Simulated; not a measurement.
# ScSb2P3: one candidate of a structure search, part 4 of 4

Where does this trial cell of ScSb2P3 go when cell and atoms are let free?

DFT PBE, scalar-relativistic, plane waves, PAW. Earlier steps stand in the parts before.

**6. Full relaxation**

The end of the coarse run is made exact in the group found at a tolerance of 0.06 Å and reduced to its primitive cell.

input.yaml

```yaml
crystal:
  lattice:
    - [5.1762752455, 0.0, 0.0]
    - [-2.5881376227, 4.4827858596, 0.0]
    - [0.0, 0.0, 5.5402810078]
  atoms:
    - { symbol: Sc, position: [0.0, 0.0, 0.1942351956] }
    - { symbol: Sb, position: [0.6666666667, 0.3333333333, 0.5019715584] }
    - { symbol: Sb, position: [0.3333333333, 0.6666666667, 0.5019715584] }
    - { symbol: P, position: [0.0, 0.5, 0.9906055325] }
    - { symbol: P, position: [0.5, 0.0, 0.9906055325] }
    - { symbol: P, position: [0.5, 0.5, 0.9906055325] }
basis:
  ecutwfc: 420
kpoints:
  mp_grid: { grid: [12, 12, 8] }
hamiltonian:
  xc: pbe
scf:
  occupations: { method: gaussian, width: 0.1 }
output:
  forces: true
  stress: true
  eigenvalues: true
relax:
  adjacent_minimum: "off"
  f_tol: 0.01
  max_steps: 80
  cell: { stress_tol: 0.05 }
```

On the command line:

```console
$ dft run input.yaml --threads 1 --pin off --max-ram 2560MiB --backend cpu --events-out ev --progress --plain --runs-dir out
```

Output:

```text
Warning: RAYON_NUM_THREADS=1 ignored (pool sized by the plan → 1); use --threads N
Engine: dft, x86_64-unknown-linux-gnu
Pseudopotentials: kind: paw
Pseudopotential: Sc, paw, valence charge 11, recommended cutoff 420 eV (normal), Sc.paw
Pseudopotential: Sb, paw, valence charge 15, recommended cutoff 420 eV (normal), Sb.paw
Pseudopotential: P, paw, valence charge 5, recommended cutoff 420 eV (normal), P.paw
Functional definition: PBE
  parameter kappa = 0.804
  parameter beta = 0.06672455060314922
  exchange = pbe_x(kappa = kappa, mu = beta*pi^2/3)
  correlation = pbe_c(beta = beta)
Crystal: 6 atoms, lattice volume = 128.557 Å³
Basis set: ecut = 420 eV, 2545 PW (Γ), exchange–correlation on 72×72×80 points (8 copies of the dense FFT grid, shifted against one another)
Bands: 34, of which v1, the nominal top of the filled ones, is band 28 counted from 1 (27 counted from 0)
Symmetry: 12 space group operations
Space group: P6mm (ITA 183), of the structure as read, at distance tolerance 5.0e-5 Å
k-points: 95 of 1152 (time reversal used)
Non-local potential: Sc, projectors of the file, l = 0: 3, l = 1: 2, l = 2: 3, l = 3: 1
Non-local potential: Sb, projectors of the file, l = 0: 2, l = 1: 2, l = 2: 2, l = 3: 2
Non-local potential: P, projectors of the file, l = 0: 2, l = 1: 2, l = 2: 2
PAW form: soft (Blöchl's): semilocal exchange-correlation on the pseudo side does not see the compensation charge
PAW one-centre angular grid: Sc, 590 points (default); XC on 64 Gauss nodes
PAW one-centre angular grid: Sb, 590 points (default); XC on 64 Gauss nodes
PAW one-centre angular grid: P, 110 points (default); XC on 64 Gauss nodes
Initial density: superposition of atomic densities (neutral atoms: chi_scale 0, normalization atom), corrected by the library's trained network
Initial wavefunctions: pseudopotential atomic-orbital guess
Functional: x = pbe(κ = 0.804, μ = 0.2195149727645171), c = pbe(β = 0.06672455060314922)
SCF iter   1: F=—  HF=-17371.300078 eV  |F-HF|=—  |Δ(HF+E_count)|=         —  Δρ=3.93e-3  dr2=7.65e-2  ethr=1.77e-3  ⟨swp⟩=7.1  Hψ=14683  notcnv=0
preconditioner: auto → LDOS  [metal: Δε(μ)=0.019 eV  Ē_g=7.002 eV  σ=0.100 eV  W_gap=0.10  n_scr=22 (ndim 8)  ℏωp=17.3 eV  f_vac=0.017  D(μ)=2.57/eV (n_scr^D=20)  β→1.0]
SCF iter   2: F=—  HF=-17371.287105 eV  |F-HF|=—  |Δ(HF+E_count)|=   1.30e-2  Δρ=1.83e-3  dr2=1.19e-2  ethr=1.37e-4  ⟨swp⟩=2.0  Hψ=5028  notcnv=0  defer=13
SCF iter   3: F=—  HF=-17371.285107 eV  |F-HF|=—  |Δ(HF+E_count)|=   2.00e-3  Δρ=8.59e-4  dr2=2.56e-3  ethr=2.12e-5  ⟨swp⟩=2.5  Hψ=5699  notcnv=0  defer=14
SCF iter   4: F=—  HF=-17371.284561 eV  |F-HF|=—  |Δ(HF+E_count)|=   5.45e-4  Δρ=1.48e-4  dr2=6.05e-5  ethr=4.57e-6  ⟨swp⟩=2.6  Hψ=5373  notcnv=0  defer=13
SCF iter   5: F=—  HF=-17371.284579 eV  |F-HF|=—  |Δ(HF+E_count)|=   1.73e-5  Δρ=5.77e-5  dr2=5.38e-6  ethr=1.08e-7  ⟨swp⟩=2.3  Hψ=4509  notcnv=0  defer=12
SCF iter   6: F=—  HF=-17371.284580 eV  |F-HF|=—  |Δ(HF+E_count)|=   1.09e-6  Δρ=1.51e-5  dr2=4.06e-7  ethr=9.61e-9  ⟨swp⟩=2.0  Hψ=5717  notcnv=0  defer=10
SCF iter   7: F=-17371.284580 eV  HF=-17371.284580 eV  |F-HF|=1.38e-8  |Δ(HF+E_count)|=   1.22e-7  Δρ=3.60e-6  dr2=1.84e-8  ethr=1.79e-10  ⟨swp⟩=10.3  Hψ=15732  notcnv=0
SCF 1 converged in 7 iterations: F = -17371.284580 eV  dr2 = 1.84e-8
relax step   1: F+E_penalty+E_count = -17371.28457983 eV  Δ(F+E_penalty+E_count) = +0.000e0 eV  max|allowed force component| = 2.504e-1 eV/Å  Δτ_max = 0.0000 Å  P = +0.424 GPa  Ω = 128.557 Å³  (7 SCF iters, dr2 threshold 1.00e-7 eV, accepted)
Crystal: 6 atoms, lattice volume = 129.924 Å³
Initial density: handed on by an earlier stage of this run
Initial wavefunctions: those handed on with the density
iter 1 solved again at ethr=1.07e-4 eV; its pass at ethr=3.10e-3 eV (dr2=5.97e-2 eV) is discarded
SCF iter   1: F=—  HF=-17371.314174 eV  |F-HF|=—  |Δ(HF+E_count)|=         —  Δρ=4.19e-3  dr2=5.89e-2  ethr=1.07e-4  ⟨swp⟩=1.4  Hψ=17434  notcnv=0
preconditioner: auto → LDOS  [metal: Δε(μ)=0.022 eV  Ē_g=6.978 eV  σ=0.100 eV  W_gap=0.12  n_scr=22 (ndim 8)  ℏωp=17.2 eV  f_vac=0.020  D(μ)=2.38/eV (n_scr^D=20)  β→1.0]
SCF iter   2: F=—  HF=-17371.305794 eV  |F-HF|=—  |Δ(HF+E_count)|=   8.38e-3  Δρ=3.31e-3  dr2=1.86e-2  ethr=1.05e-4  ⟨swp⟩=2.2  Hψ=5434  notcnv=0
SCF iter   3: F=—  HF=-17371.299828 eV  |F-HF|=—  |Δ(HF+E_count)|=   5.97e-3  Δρ=5.79e-4  dr2=8.53e-4  ethr=3.32e-5  ⟨swp⟩=2.0  Hψ=5292  notcnv=0
SCF iter   4: F=—  HF=-17371.299650 eV  |F-HF|=—  |Δ(HF+E_count)|=   1.78e-4  Δρ=1.65e-4  dr2=5.46e-5  ethr=1.52e-6  ⟨swp⟩=2.6  Hψ=5925  notcnv=0
SCF iter   5: F=—  HF=-17371.299630 eV  |F-HF|=—  |Δ(HF+E_count)|=   1.98e-5  Δρ=5.16e-5  dr2=3.42e-6  ethr=9.76e-8  ⟨swp⟩=2.0  Hψ=5747  notcnv=0
SCF iter   6: F=-17371.299634 eV  HF=-17371.299634 eV  |F-HF|=2.18e-7  |Δ(HF+E_count)|=   3.82e-6  Δρ=1.25e-5  dr2=1.74e-7  ethr=1.07e-9  ⟨swp⟩=8.7  Hψ=15098  notcnv=0
SCF 2 converged in 6 iterations: F = -17371.299634 eV  dr2 = 1.74e-7
relax step   2: F+E_penalty+E_count = -17371.29963414 eV  Δ(F+E_penalty+E_count) = -1.505e-2 eV  max|allowed force component| = 3.492e-2 eV/Å  Δτ_max = 0.0952 Å  P = +0.081 GPa  Ω = 129.924 Å³  energy of the carried Pulay correction = -2.680e-4 eV  (6 SCF iters, dr2 threshold 6.00e-7 eV, accepted)
Crystal: 6 atoms, lattice volume = 129.968 Å³
iter 1 solved again at ethr=7.74e-7 eV; its pass at ethr=3.10e-3 eV (dr2=4.34e-4 eV) is discarded
SCF iter   1: F=—  HF=-17371.300498 eV  |F-HF|=—  |Δ(HF+E_count)|=         —  Δρ=3.75e-4  dr2=4.52e-4  ethr=7.74e-7  ⟨swp⟩=3.0  Hψ=17004  notcnv=0
preconditioner: auto → LDOS  [metal: Δε(μ)=0.008 eV  Ē_g=6.966 eV  σ=0.100 eV  W_gap=0.04  n_scr=22 (ndim 8)  ℏωp=17.2 eV  f_vac=0.020  D(μ)=2.61/eV (n_scr^D=20)  β→1.0]
SCF iter   2: F=—  HF=-17371.300430 eV  |F-HF|=—  |Δ(HF+E_count)|=   6.77e-5  Δρ=2.53e-4  dr2=1.04e-4  ethr=7.74e-7  ⟨swp⟩=2.0  Hψ=4866  notcnv=0
SCF iter   3: F=—  HF=-17371.300398 eV  |F-HF|=—  |Δ(HF+E_count)|=   3.22e-5  Δρ=4.93e-5  dr2=3.30e-6  ethr=1.86e-7  ⟨swp⟩=2.0  Hψ=4862  notcnv=0
SCF iter   4: F=—  HF=-17371.300407 eV  |F-HF|=—  |Δ(HF+E_count)|=   9.39e-6  Δρ=9.07e-6  dr2=2.03e-7  ethr=5.89e-9  ⟨swp⟩=2.0  Hψ=4927  notcnv=0
SCF iter   5: F=-17371.300407 eV  HF=-17371.300407 eV  |F-HF|=2.43e-8  |Δ(HF+E_count)|=   1.40e-8  Δρ=4.07e-6  dr2=4.28e-8  ethr=1.42e-10  ⟨swp⟩=7.3  Hψ=13848  notcnv=0
SCF 3 converged in 5 iterations: F = -17371.300407 eV  dr2 = 4.28e-8
relax step   3: F+E_penalty+E_count = -17371.30040707 eV  Δ(F+E_penalty+E_count) = -7.729e-4 eV  max|allowed force component| = 1.178e-2 eV/Å  Δτ_max = 0.0067 Å  P = -0.017 GPa  Ω = 129.968 Å³  energy of the carried Pulay correction = -2.767e-4 eV  (5 SCF iters, dr2 threshold 7.93e-8 eV, accepted)
Crystal: 6 atoms, lattice volume = 129.802 Å³
Basis set: ecut = 420 eV, 2533 PW (Γ), exchange–correlation on 72×72×80 points (8 copies of the dense FFT grid, shifted against one another)
iter 1 solved again at ethr=4.47e-8 eV; its pass at ethr=3.10e-3 eV (dr2=2.51e-5 eV) is discarded
SCF iter   1: F=—  HF=-17371.300606 eV  |F-HF|=—  |Δ(HF+E_count)|=         —  Δρ=1.36e-4  dr2=2.17e-5  ethr=4.47e-8  ⟨swp⟩=4.0  Hψ=18865  notcnv=0
preconditioner: auto → LDOS  [metal: Δε(μ)=0.004 eV  Ē_g=6.971 eV  σ=0.100 eV  W_gap=0.02  n_scr=22 (ndim 8)  ℏωp=17.2 eV  f_vac=0.019  D(μ)=2.59/eV (n_scr^D=20)  β→1.0]
SCF iter   2: F=—  HF=-17371.300606 eV  |F-HF|=—  |Δ(HF+E_count)|=   1.07e-7  Δρ=5.68e-5  dr2=5.42e-6  ethr=3.88e-8  ⟨swp⟩=2.0  Hψ=5812  notcnv=0
SCF iter   3: F=—  HF=-17371.300605 eV  |F-HF|=—  |Δ(HF+E_count)|=   1.22e-6  Δρ=2.64e-5  dr2=1.50e-6  ethr=9.67e-9  ⟨swp⟩=2.0  Hψ=5811  notcnv=0
SCF iter   4: F=—  HF=-17371.300605 eV  |F-HF|=—  |Δ(HF+E_count)|=   3.50e-7  Δρ=7.29e-6  dr2=7.50e-8  ethr=2.68e-9  ⟨swp⟩=2.0  Hψ=5803  notcnv=0
SCF iter   5: F=-17371.300605 eV  HF=-17371.300605 eV  |F-HF|=6.40e-10  |Δ(HF+E_count)|=   1.51e-8  Δρ=1.53e-6  dr2=5.40e-9  ethr=5.79e-11  ⟨swp⟩=6.7  Hψ=13700  notcnv=0
SCF 4 converged in 5 iterations: F = -17371.300605 eV  dr2 = 5.40e-9
relax step   4: F+E_penalty+E_count = -17371.30060460 eV  Δ(F+E_penalty+E_count) = -1.975e-4 eV  max|allowed force component| = 1.664e-3 eV/Å  Δτ_max = 0.0035 Å  P = +0.034 GPa  Ω = 129.802 Å³  energy of the carried Pulay correction = -2.443e-4 eV  (5 SCF iters, dr2 threshold 3.24e-8 eV, accepted)
Initial wavefunctions: pseudopotential atomic-orbital guess (no wavefunctions were taken with the density)
iter 1 solved again at ethr=4.80e-7 eV; its pass at ethr=3.10e-3 eV (dr2=2.69e-4 eV) is discarded
SCF iter   1: F=—  HF=-17371.300837 eV  |F-HF|=—  |Δ(HF+E_count)|=         —  Δρ=1.27e-5  dr2=3.09e-8  ethr=4.80e-7  ⟨swp⟩=3.7  Hψ=22412  notcnv=0
eigensolver tolerance schedule: the retry pair's looser diagonalisation over-reported the residual by 8695.96 of it (diagonalisation noise at an unbounded share of the residual, at the tolerance the schedule requests for it); recorded, not acted on — ethr = c·dr2/N_el stays at c = 1.0e-1
SCF iter   2: F=—  HF=-17371.300842 eV  |F-HF|=—  |Δ(HF+E_count)|=   5.20e-6  Δρ=3.53e-6  dr2=1.12e-8  ethr=5.52e-11  ⟨swp⟩=4.1  Hψ=9153  notcnv=0
SCF iter   3: F=—  HF=-17371.300842 eV  |F-HF|=—  |Δ(HF+E_count)|=   4.57e-9  Δρ=9.30e-7  dr2=2.04e-9  ethr=2.00e-11  ⟨swp⟩=2.0  Hψ=5829  notcnv=0
SCF iter   4: F=—  HF=-17371.300842 eV  |F-HF|=—  |Δ(HF+E_count)|=  3.31e-10  Δρ=3.77e-7  dr2=3.81e-10  ethr=3.64e-12  ⟨swp⟩=2.0  Hψ=5832  notcnv=0
SCF iter   5: F=-17371.300842 eV  HF=-17371.300842 eV  |F-HF|=0.00e0  |Δ(HF+E_count)|=  5.09e-11  Δρ=8.72e-8  dr2=1.59e-11  ethr=1.00e-12  ⟨swp⟩=5.2  Hψ=16391  notcnv=0
SCF 5 converged in 5 iterations: F = -17371.300842 eV  dr2 = 1.59e-11
relax step   5: F+E_penalty+E_count = -17371.30084228 eV  Δ(F+E_penalty+E_count) = -2.377e-4 eV  max|allowed force component| = 1.654e-3 eV/Å  Δτ_max = 0.0000 Å  P = +0.035 GPa  Ω = 129.802 Å³  stress off target by 3.68e-2 GPa  SCF on the basis re-selected at this cell (its energy is not comparable with the rows above)  (5 SCF iters)
basis re-selected at this cell: Δ(F+E_penalty+E_count) = -2.377e-4 eV, ΔP = +0.001 GPa vs the last step (what re-selecting the basis moved, of the pressure what is left beyond the Pulay correction that the steps carried, after the strain that the cell walked since its last selection, with what the two solves' SCF thresholds leave and, on support functions, any second-order correction that the steps lacked; it is no measure of the basis error at this ecutwfc). This SCF's stress stands 3.68e-2 GPa from its target on what of the cell is left free (relax.cell.stress_tol is 5.00e-2 GPa) and its largest allowed force component is 1.65e-3 eV/Å (relax.f_tol is 1.00e-2 eV/Å): within both
SCF converged after 5 iterations
Free energy (F): -17371.300842 eV
Harris-Foulkes:  -17371.300842 eV  (|F-HF|=0.00e0)
Internal energy: -17371.287892 eV  (E = F + TS)
E sigma→0 (E₀):  -17371.294367 eV
Entropy (-TS):   -0.012950 eV (-2.158 meV/atom)
Fermi energy:    10.183669 eV
--- Per-component energies (eV) ---
  E_band       = -445.903136
  E_kinetic    = 883.934940
  E_local      = -4400.505867  (includes V_loc(G=0)·N_el)
  E_nonlocal   = 907.313236
  E_hartree    = 1896.199338
  E_xc         = -566.077157
  E_vxc        = -504.671442  (∫ρ·V_xc dr)
  E_paw        = -11812.329626  (= ΣΔE_a)
  E_vpaw       = -1124.372511  (= ΣTr[D̂ρ^β])
  E_aug_tail   = 0.000018  (compensation charges beyond the density's cutoff)
  E_ewald      = -4279.822775
  E_smearing   = -0.012950  (= −TS)
  E_closure    = 0.000000  (closes the sum)
  Σ components = -17371.300842   (vs F -17371.300842, Δ=0.00e0)
--- Forces (eV/Å), atoms counted from 1 ---
  atom   1  Sc     0.00000000    -0.00000000     0.00048920
  atom   2  Sb     0.00000000    -0.00000000    -0.00165327
  atom   3  Sb    -0.00000000     0.00000000    -0.00165327
  atom   4  P      0.00000000     0.00000000     0.00093980
  atom   5  P      0.00000000     0.00000000     0.00093980
  atom   6  P      0.00000000     0.00000000     0.00093980
  max |Σ_I F_I| component: 2.06e-6 eV/Å
--- Stress (GPa, compression-positive) ---
        0.036811      -0.000000       0.000000
       -0.000000       0.036811       0.000000
        0.000000       0.000000       0.031446
  P = ⅓ Tr σ = 0.0350 GPa (0.350 kbar)
--- Band table (eV; the first three rows and the last of 95) ---
  k-point 0: bands = ["-39.8066", "-19.3268", "-19.2866", "-19.2866", "-19.2788", "-19.2788", "-19.2397", "-19.2397", "-19.2367", "-19.2060", "-19.2060", "-18.5549", "-18.3921", "-18.3921", "-3.9015", "-0.1315", "1.5580", "1.5580", "2.0774", "3.5638", "5.2104", "5.5274", "5.5274", "7.5027", "7.5027", "8.8855", "8.8855", "9.4231", "9.8581", "9.8581", "10.6909", "12.5284", "13.0242", "13.0242"]
  k-point 1: bands = ["-39.8066", "-19.3267", "-19.2866", "-19.2866", "-19.2788", "-19.2788", "-19.2397", "-19.2397", "-19.2367", "-19.2060", "-19.2060", "-18.5549", "-18.3921", "-18.3921", "-3.8483", "-0.3957", "1.5831", "1.5831", "2.1452", "3.9853", "4.9542", "5.5397", "5.5397", "7.0978", "7.0978", "9.4026", "9.4026", "9.8022", "9.8022", "9.8157", "10.7491", "12.3884", "13.0282", "13.0282"]
  k-point 2: bands = ["-39.8066", "-19.3265", "-19.2866", "-19.2866", "-19.2788", "-19.2788", "-19.2397", "-19.2397", "-19.2365", "-19.2060", "-19.2060", "-18.5551", "-18.3921", "-18.3921", "-3.7010", "-0.9397", "1.6464", "1.6464", "2.3468", "4.3854", "5.0070", "5.5702", "5.5702", "6.5075", "6.5075", "9.6701", "9.6701", "10.3016", "10.3016", "10.7721", "10.7732", "11.6325", "12.9177", "13.0422"]
  k-point 94: bands = ["-39.8066", "-19.3297", "-19.3136", "-19.3136", "-19.2922", "-19.2636", "-19.2636", "-19.2340", "-19.2093", "-19.2093", "-19.1531", "-18.5539", "-18.3960", "-18.3960", "-1.8123", "-1.8123", "-0.0062", "-0.0062", "0.9733", "4.7510", "6.4500", "6.4500", "7.5653", "8.7721", "8.7721", "9.4126", "9.4126", "10.0184", "10.0184", "10.3876", "10.8125", "10.8125", "12.0052", "12.1584"]
--- Relaxed structure (4 steps of the walk, 4 accepted, 1 SCFs on fresh bases) ---
  F+E_penalty+E_count = -17371.30084228 eV   max|allowed force component| = 1.654e-3 eV/Å   (the final SCF, on the basis selected at the relaxed cell)
  cell:  # Å, volume = 129.8023 Å³
    - [5.2092323088922585, -2.9051273345415196e-11, 3.175047052934565e-19]
    - [-2.6046161544209703, 4.511327513729887, -1.5875235264520265e-19]
    - [3.3983225489225906e-19, -5.77873120182062e-33, 5.523371960494641]
  atoms:
    - { symbol: Sc, position: [-3.170265422197507e-19, -2.041405103835151e-30, 0.17822774342209607] }
    - { symbol: Sb, position: [0.6666666666666667, 0.3333333333333333, 0.5065025300392311] }
    - { symbol: Sb, position: [0.3333333333333333, 0.6666666666666667, 0.5065025300392311] }
    - { symbol: P, position: [-6.477470405000027e-20, 0.4999999999999999, 0.9929207021331472] }
    - { symbol: P, position: [0.4999999999999999, -4.158531619956573e-31, 0.9929207021331472] }
    - { symbol: P, position: [0.5, 0.49999999999999994, 0.9929207021331472] }
```

It took 2.6 min on 1 thread of AMD EPYC 7R43 (Zen 3), shared host; peak memory 0.66 GiB.

Step by step:

```csv
step,energy from step 1 (eV/cell),largest force component (eV/Å),pressure (GPa),volume (Å³)
1,0.0000,0.2504,0.42,128.56
2,-0.0151,0.0349,0.08,129.92
3,-0.0158,0.0118,-0.02,129.97
4,-0.0160,0.0017,0.03,129.80
5,-0.0163,0.0017,0.04,129.80
```

Step 1 is the start. Step 5 repeats the geometry before it on a plane-wave basis chosen anew for that cell, so its energy need not be comparable with the rows above.

|  | before | after | change |
| --- | --- | --- | --- |
| a (Å) | 5.176 | 5.209 | +0.6 % |
| b (Å) | 5.176 | 5.209 | +0.6 % |
| c (Å) | 5.540 | 5.523 | -0.3 % |
| volume (Å³/atom) | 21.43 | 21.63 | +1.0 % |
| shortest distance (Å) | 2.588 | 2.605 | +0.6 % |
| space group (0.01 Å) | P6mm | P6mm | same |

The run keeps the 12 symmetry operations of the start, so it could not have lowered the symmetry.

**7. Changed: ecutwfc 22.0 Ry**

input.yaml

```yaml
crystal:
  lattice:
    - [5.2092323089, 0.0, 0.0]
    - [-2.6046161544, 4.5113275137, 0.0]
    - [0.0, 0.0, 5.5233719605]
  atoms:
    - { symbol: Sc, position: [0.0, 0.0, 0.1782277434] }
    - { symbol: Sb, position: [0.6666666667, 0.3333333333, 0.50650253] }
    - { symbol: Sb, position: [0.3333333333, 0.6666666667, 0.50650253] }
    - { symbol: P, position: [0.0, 0.5, 0.9929207021] }
    - { symbol: P, position: [0.5, 0.0, 0.9929207021] }
    - { symbol: P, position: [0.5, 0.5, 0.9929207021] }
basis:
  ecutwfc: "22.0 Ry"
kpoints:
  mp_grid: { grid: [12, 12, 8] }
hamiltonian:
  xc: pbe
scf:
  occupations: { method: gaussian, width: 0.1 }
output:
  forces: true
  eigenvalues: true
  stress: true
```

On the command line:

```console
$ dft run input.yaml --threads 1 --pin off --max-ram 2560MiB --backend cpu --events-out ev --progress --plain --runs-dir out
```

Output (excerpt; [...] marks lines left out):

```text
Warning: basis.ecutwfc = 299.325248705868 eV is below the records' recommended 420 eV, and the density's cutoff is lower with it unless basis.ecutrho_ratio is high enough to keep the records' density cutoff: compare with a run at a higher cutoff
Warning: RAYON_NUM_THREADS=1 ignored (pool sized by the plan → 1); use --threads N
[...]
[... 3 set-up lines as earlier in the session ...]
[...]
--- Forces (eV/Å), atoms counted from 1 ---
  atom   1  Sc     0.00000000     0.00000000    -0.00596732
  atom   2  Sb     0.00000000    -0.00000000     0.00296589
  atom   3  Sb    -0.00000000     0.00000000     0.00296589
  atom   4  P      0.00000000     0.00000000     0.00000989
  atom   5  P      0.00000000    -0.00000000     0.00000989
  atom   6  P      0.00000000     0.00000000     0.00000989
[...]
--- Stress (GPa, compression-positive) ---
        0.048797      -0.000000      -0.000000
       -0.000000       0.048797      -0.000000
       -0.000000       0.000000       0.007139
  P = ⅓ Tr σ = 0.0349 GPa (0.349 kbar)
--- Band table (eV; the first three rows and the last of 95) ---
[...]
```

Run time: 17 s. Hardware: 1 thread of AMD EPYC 7R43 (Zen 3), shared host; peak memory 0.52 GiB.

| run | ending | energy change | pressure (GPa) | gap (eV) | force (eV/Å) | cycles | time |
| --- | --- | --- | --- | --- | --- | --- | --- |
| step 6 | converged | 0 | 0.0 | 0.00 | 0.00 | - | 2.6 min |
| variant | converged | +55.8 meV/atom | 0.0 | 0.00 | 0.01 | 7 | 17 s |

Changing the cutoff moves the energy by +55.8 meV/atom. The lower cutoff gives the higher energy: the smaller basis describes the state less well. The log warns that the cutoff is under what these potentials recommend, so the shift is basis error. These settings are too coarse to quote as the system's properties.

**8. Outcome**

What follows sums up all 4 parts. Changes of volume or cell count from the first structure of part 1.

```
                              quantity                                                                       value
symmetry at the end (tolerance 0.05 Å)                                                  space group P6mm (No. 183)
                     conventional cell  a = 5.209 Å, b = 5.209 Å, c = 5.523 Å, α = 90.00°, β = 90.00°, γ = 120.00°
                                volume                                                               21.63 Å³/atom
     energy over the elements, black P                                                               +0.09 eV/atom
                       gap on the mesh                                                                none (metal)
```

The space group P6mm (No. 183) is kept, and the volume per atom shrinks by 7.8 % from the first guess. The formation energy is positive, so the separate elements lie lower. No finished test with a distortion of lower symmetry is shown, so the end may be a saddle point. Spin-orbit coupling is left out for Sb. Other magnetic orders were not searched.
